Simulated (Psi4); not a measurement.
# CH3Br (bromomethane): a chain of runs

Wanted: a geometry optimisation (PBE0/def2-SVP), then the harmonic vibrations of CH3Br (bromomethane). 

The results are computed with Psi4 1.11.

**What was measured.**

NIST CCCBDB quotes, for the gas: dipole moment 1.81 D.

The runs below are set against these values where they give the same quantity.

### Step 1. The system as given

CH3Br has 5 atoms, charge 0, and is taken as a singlet. As SMILES, `CBr`. All atoms were displaced at random from a relaxed shape. The run starts from this shape.

Bond lengths: C1–Br2 1.905 Å, C1–H3 1.041 Å, C1–H4 1.121 Å, C1–H5 1.000 Å. Angles: Br2–C1–H3 115.1°, Br2–C1–H4 108.0°, Br2–C1–H5 102.5°, H3–C1–H4 105.5°, H3–C1–H5 116.6°, H4–C1–H5 109.0°.

### Step 2. A structure relaxation at PBE0/def2-SVP (density fitting) (run 1)

File ch3br.sdf:

```

     RDKit          3D

  5  4  0  0  0  0  0  0  0  0999 V2000
   -0.0717    0.1467    0.0508 C   0  0  0  0  0  0  0  0  0  0  0  0
    0.9385   -1.1755   -0.8766 Br  0  0  0  0  0  0  0  0  0  0  0  0
    0.4764    0.9664    0.3848 H   0  0  0  0  0  0  0  0  0  0  0  0
   -0.4956   -0.3264    0.9749 H   0  0  0  0  0  0  0  0  0  0  0  0
   -0.8174    0.3363   -0.5884 H   0  0  0  0  0  0  0  0  0  0  0  0
  2  1  1  0
  3  1  1  0
  4  1  1  0
  5  1  1  0
M  END
$$$$
```

File ch3br_ase.py:

```python
import numpy as np
from ase.calculators.psi4 import Psi4
from ase.io import read
from ase.optimize import BFGSLineSearch

atoms = read('ch3br.sdf')
calc = Psi4(atoms=atoms, method='pbe0', basis='def2-SVP', memory='1600MB', num_threads=1, charge=0, multiplicity=1, label='psi4-calc')
atoms.calc = calc

opt = BFGSLineSearch(atoms)
done = opt.run(fmax=0.02, steps=40)
print('converged:', done)
for s, p in zip(atoms.symbols, atoms.positions):
    print(f'{s:2s} {p[0]:12.6f} {p[1]:12.6f} {p[2]:12.6f}')
```

Launch:

```sh
python ch3br_ase.py
```

psi4-calc.dat:

```text
[...]
  Running in c1 symmetry.
[...]
  Nuclear repulsion =   89.369775744374451
[...]
  Multiplicity = 1
[...]
  Nalpha       = 22
  Nbeta        = 22
[...]
    Number of basis functions: 61
[...]
   @DF-RKS iter   1: -2613.04947699011245   -1.44014e+00   2.19569e-02 DIIS/ADIIS
[...]
   @DF-RKS iter  10: -2613.37337312374439    4.54747e-13   2.56071e-09 DIIS
[...]
    Orbital Energies [Eh]
    ---------------------
    Doubly Occupied:
       1A   -483.181125     2A    -62.615110     3A    -56.405107
       4A    -56.401385     5A    -56.401385     6A    -10.287489
       7A     -8.761241     8A     -6.576378     9A     -6.562902
      10A     -6.562902    11A     -2.661796    12A     -2.657925
      13A     -2.657924    14A     -2.647112    15A     -2.647109
      16A     -0.824964    17A     -0.681035    18A     -0.455870
      19A     -0.455834    20A     -0.401797    21A     -0.285622
      22A     -0.285611
[...]
  @DF-RKS Final Energy: -2613.37337312374439
   => Energetics <=
    Nuclear Repulsion Energy =             89.3697757443744507
    One-Electron Energy =               -3813.2210780812797566
    Two-Electron Energy =                1184.0411055751621916
    DFT Exchange-Correlation Energy =     -73.5631763620006325
    Empirical Dispersion Energy =           0.0000000000000000
    VV10 Nonlocal Energy =                  0.0000000000000000
    Total Energy =                      -2613.3733731237439315
[...]
 Multipole Moments:
 ------------------------------------------------------------------------------------
     Multipole            Electronic (a.u.)      Nuclear  (a.u.)        Total (a.u.)
 ------------------------------------------------------------------------------------
 L = 1.  Multiply by 2.5417464519 to convert [e a0] to [Debye]
 Dipole X            :          4.2589963           -4.6653530           -0.4063568
 Dipole Y            :         -5.0111258            5.4891646            0.4780388
 Dipole Z            :         -3.5724442            3.9133653            0.3409211
 Magnitude           :                                                    0.7140547
[...]
  -Total Gradient:
     Atom            X                  Y                   Z
    ------   -----------------  -----------------  -----------------
       1        0.000165697139    -0.000014047260     0.000085641700
       2        0.000016331895    -0.000054283279    -0.000010565584
       3       -0.000110303256    -0.000051695683     0.000024524237
       4        0.000029026510     0.000072785156    -0.000083488043
       5       -0.000101766085     0.000048916021    -0.000015711148
[...]
```

On the terminal:

```text
Step[ FC]     Time          Energy          fmax
BFGSLineSearch:    0[  0] hh:mm:ss   -71113.174809       4.5495
BFGSLineSearch:    1[  2] hh:mm:ss   -71113.427208       1.0684
BFGSLineSearch:    2[  4] hh:mm:ss   -71113.470167       0.7542
BFGSLineSearch:    3[  6] hh:mm:ss   -71113.489790       0.4622
BFGSLineSearch:    4[  8] hh:mm:ss   -71113.502654       0.5316
BFGSLineSearch:    5[ 10] hh:mm:ss   -71113.511250       0.0852
BFGSLineSearch:    6[ 11] hh:mm:ss   -71113.511682       0.0096
converged: True
C     -0.094911     0.108489     0.073823
Br     1.003011    -1.183527    -0.847176
H      0.529511     0.968682     0.339596
H     -0.501770    -0.362264     0.975652
H     -0.905629     0.416113    -0.596406
```

Wall time 48 s (1 thread of Intel Xeon 6975P-C (Granite Rapids), shared host); peak memory 0.73 GiB.

The path in brief:

| step | energy from the first frame kept (eV) | largest force (eV/Å) |
| --- | --- | --- |
| 0 | 0.0000 | 4.5495 |
| 1 | 1.2139 | 12.5443 |
| 2 | -0.2524 | 1.0684 |
| 3 | -0.0272 | 3.5353 |
| 4 | -0.2954 | 0.7542 |
| 5 | -0.2022 | 3.1202 |
| 6 | -0.3150 | 0.4622 |
| 7 | -0.3011 | 1.8006 |
| 8 | -0.3278 | 0.5316 |
| 9 | -0.3011 | 1.1208 |
| 10 | -0.3364 | 0.0852 |
| 11 | -0.3369 | 0.0096 |

After the run. Bond lengths: C1–Br2 1.930 Å, C1–H3 1.096 Å, C1–H4 1.096 Å, C1–H5 1.096 Å. Angles: Br2–C1–H3 108.5°, Br2–C1–H4 108.5°, Br2–C1–H5 108.5°, H3–C1–H4 110.4°, H3–C1–H5 110.5°, H4–C1–H5 110.4°.

### Step 3. The harmonic vibrations at PBE0/def2-SVP (density fitting) (run 2)

File ch3br.sdf:

```

     RDKit          3D

  5  4  0  0  0  0  0  0  0  0999 V2000
   -0.1457    0.1196    0.0467 C   0  0  0  0  0  0  0  0  0  0  0  0
    0.9522   -1.1724   -0.8743 Br  0  0  0  0  0  0  0  0  0  0  0  0
    0.4787    0.9798    0.3125 H   0  0  0  0  0  0  0  0  0  0  0  0
   -0.5526   -0.3511    0.9486 H   0  0  0  0  0  0  0  0  0  0  0  0
   -0.9564    0.4272   -0.6235 H   0  0  0  0  0  0  0  0  0  0  0  0
  2  1  1  0
  3  1  1  0
  4  1  1  0
  5  1  1  0
M  END
$$$$
```

File run_ase.py:

```python
import numpy as np
from ase.calculators.psi4 import Psi4
from ase.io import read
from ase.vibrations import Vibrations

atoms = read('ch3br.sdf')
calc = Psi4(atoms=atoms, method='pbe0', basis='def2-SVP', memory='1600MB', num_threads=1, charge=0, multiplicity=1, label='ch3br', reference='rks')
atoms.calc = calc

vib = Vibrations(atoms, delta=0.01)
vib.run()
vib.summary()
```

Launch:

```sh
python run_ase.py
```

ch3br.dat:

```text
[...]
  Running in c1 symmetry.
[...]
  Nuclear repulsion =   89.385797518948010
[...]
  Multiplicity = 1
[...]
  Nalpha       = 22
  Nbeta        = 22
[...]
    Number of basis functions: 61
[...]
   @DF-RKS iter   1: -2613.04916500856780   -1.43837e+00   2.19593e-02 DIIS/ADIIS
[...]
   @DF-RKS iter  10: -2613.37334287613385    9.09495e-13   2.59437e-09 DIIS
[...]
    Orbital Energies [Eh]
    ---------------------
    Doubly Occupied:
       1A   -483.181223     2A    -62.615205     3A    -56.405204
       4A    -56.401480     5A    -56.401479     6A    -10.286891
       7A     -8.761334     8A     -6.576474     9A     -6.562995
      10A     -6.562991    11A     -2.661891    12A     -2.658019
      13A     -2.658017    14A     -2.647201    15A     -2.647199
      16A     -0.825066    17A     -0.681617    18A     -0.456379
      19A     -0.455639    20A     -0.402102    21A     -0.285774
      22A     -0.285648
[...]
  @DF-RKS Final Energy: -2613.37334287613385
   => Energetics <=
    Nuclear Repulsion Energy =             89.3857975189480101
    One-Electron Energy =               -3813.2475829571712893
    Two-Electron Energy =                1184.0531531027372694
    DFT Exchange-Correlation Energy =     -73.5647105406482922
    Empirical Dispersion Energy =           0.0000000000000000
    VV10 Nonlocal Energy =                  0.0000000000000000
    Total Energy =                      -2613.3733428761343021
[...]
 Multipole Moments:
 ------------------------------------------------------------------------------------
     Multipole            Electronic (a.u.)      Nuclear  (a.u.)        Total (a.u.)
 ------------------------------------------------------------------------------------
 L = 1.  Multiply by 2.5417464519 to convert [e a0] to [Debye]
 Dipole X            :          4.2587921           -4.6653180           -0.4065259
 Dipole Y            :         -5.0116702            5.4891383            0.4774682
 Dipole Z            :         -3.5820770            3.9234720            0.3413950
 Magnitude           :                                                    0.7139956
[...]
  -Total Gradient:
     Atom            X                  Y                   Z
    ------   -----------------  -----------------  -----------------
       1       -0.002488068842     0.001039272903    -0.002987101106
       2        0.000310529966    -0.000241262245     0.000080015676
       3       -0.000153616152     0.000009995156    -0.000022309082
       4       -0.000348411826     0.000146640184    -0.000266768213
       5        0.002677485079    -0.000953754862     0.003196610058
[...]
```

On the terminal:

```text
---------------------
  #    meV     cm^-1
---------------------
  0    4.7i     38.0i
  1    0.8i      6.2i
  2    0.4i      3.1i
  3    0.1       0.4
  4    0.1       0.8
  5    1.2       9.3
  6   79.0     637.2
  7  119.0     959.6
  8  119.0     960.0
  9  163.7    1320.4
 10  179.5    1447.4
 11  179.5    1447.5
 12  383.7    3094.6
 13  400.0    3226.0
 14  400.2    3227.5
---------------------
Zero-point energy: 1.012 eV
```

Wall time 75 s (1 thread of Intel Xeon 6975P-C (Granite Rapids), shared host); peak memory 0.87 GiB.

### Step 4. Summary of results

| quantity | value |
| --- | --- |
| run 1, PBE0/def2-SVP: total energy at the end | -2613.37337 Eh |
| run 1, PBE0/def2-SVP: dipole moment | 1.81 D |
| run 1, PBE0/def2-SVP: HOMO energy | -7.77 eV |
| run 1, PBE0/def2-SVP: LUMO energy | 0.41 eV |
| run 1, PBE0/def2-SVP: HOMO–LUMO gap | 8.18 eV |

What this shows: Experiment gives 1.81 D for the dipole moment (NIST CCCBDB), so the computed value is within 0.01 D.
